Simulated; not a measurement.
# ScCd (Pm-3m): convergence test of the k-point mesh in Python

A script is to give a convergence test of the k-point mesh; the system is ScCd (Pm-3m).

All numbers are computed with the Python package of the program. Level of theory: DFT LDA, plane waves, PAW.

### Step 1. Starting point

It takes space group Pm-3m (No. 221, cubic). Conventional cell: a = 3.526 Å, b = 3.526 Å, c = 3.526 Å, α = 90.00°, β = 90.00°, γ = 90.00°. Around Sc (site symmetry m-3m) lie 8 Cd at 3.05 Å. Cd (site symmetry m-3m) is surrounded by 8 Sc at 3.05 Å.

No structure file is read: the coordinates are typed or built in the script.

### Step 2. The script

kconv_sccd.py reads:

```python
"""k-point test for ScCd."""

import dft as az
import pandas as pd

system = (
    az.Lattice.of((3.52625559, 0.0, 0.0), (0.0, 3.52625559, 0.0), (0.0, 0.0, 3.52625559))
    .atom("Sc", (0.5, 0.5, 0.5))
    .atom("Cd", (0.0, 0.0, 0.0))
)

model = (
    system.calculation()
    .basis(34 * az.Ry)
    .functional("LDA")
    .occupations("fermi_dirac", width=0.1)
    .pseudopotentials("paw")
    .stress()
)

rows = []
for value in [0.8, 0.6, 0.5, 0.4, 0.33]:
    rep = model.kpoints(spacing=value).run().report
    rows.append((value, rep["free_energy_ev"] / len(rep["lattice"]["sites"]), rep["n_iterations"], sum(rep["stress_gpa"][i][i] for i in range(3)) / 3, rep["n_kpoints"]))

table = pd.DataFrame(rows, columns=["spacing (1/A)", "F/atom (eV)", "iterations", "P (GPa)", "k-points"])
print(table.round(5).to_string(index=False))

# differences from the last row
for row in rows[:-1]:
    shift = 1000 * (row[1] - rows[-1][1])
    print(f"{row[0]}: {shift:+.2f} meV/atom" + ("  (within 1 meV)" if abs(shift) < 1 else ""))
```

### Step 3. What the engine is handed

The package turns the script's settings into the engine's input (first run):

```yaml
crystal:
  lattice:
    - [3.52625559, 0.0, 0.0]
    - [0.0, 3.52625559, 0.0]
    - [0.0, 0.0, 3.52625559]
  atoms:
    - { symbol: Sc, position: [0.5, 0.5, 0.5] }
    - { symbol: Cd, position: [0.0, 0.0, 0.0] }
basis:
  ecutwfc: 462.593566181796
kpoints:
  mp_grid:
    kspacing: 0.8
hamiltonian:
  xc: lda
  pseudopotentials:
    kind: paw
scf:
  occupations:
    method: fermi_dirac
    width: 0.1
output:
  stress: true
```

### Step 4. The run

Command:

```console
python kconv_sccd.py
```

Output:

```text
 spacing (1/A)  F/atom (eV)  iterations  P (GPa)  k-points
          0.80  -5103.73433           6 -5.24195         4
          0.60  -5103.73433           6 -5.24195         4
          0.50  -5103.73887           6 -5.25979        10
          0.40  -5103.79402           6 -5.32444        10
          0.33  -5103.80251           6 -5.46579        20
0.8: +68.18 meV/atom
0.6: +68.18 meV/atom
0.5: +63.64 meV/atom
0.4: +8.49 meV/atom
```

Run time: 2.6 s. Hardware: 1 thread, shared host.

### Step 5. Inputs of later runs

The engine's inputs for some of the other runs:

Run 3, against run 1:

```diff
@@ -13 +13 @@
-    kspacing: 0.8
+    kspacing: 0.5
```

Run 4, against run 1:

```diff
@@ -13 +13 @@
-    kspacing: 0.8
+    kspacing: 0.4
```

Run 5, against run 1:

```diff
@@ -13 +13 @@
-    kspacing: 0.8
+    kspacing: 0.33
```

### Step 6. The runs side by side

From the records of these 5 runs:

```
run  k spacing  energy from run 5 (meV/atom)  pressure (GPa)  SCF cycles  CPU time (s)
  1        0.8                         68.18           -5.24           6          0.24
  2        0.6                         68.18           -5.24           6          0.18
  3        0.5                         63.64           -5.26           6          0.29
  4        0.4                          8.49           -5.32           6          0.29
  5       0.33                          0.00           -5.47           6          0.53
```

Energies are free energies F = E - TS of the smeared occupations. 

### Step 7. Results

```
                              quantity           value
                         runs compared               5
       last run but one, from the last  +8.49 meV/atom
within 5 meV/atom of the last run from  no earlier run
```

What this shows: The last two runs still differ by 8.5 meV/atom, so the sweep hasn't reached convergence. Notes:
- The run is spin-unpolarised.
- The smearing is wide enough that free energy and stress hold a thermal part of the electrons.
- At these settings the cell as given stands under about -5 GPa, so it isn't at this functional's equilibrium volume.
- The structure comes from a database of computed cells and needn't be a stable or known phase.
- Shifts are counted from the finest mesh, which is itself no proven limit.
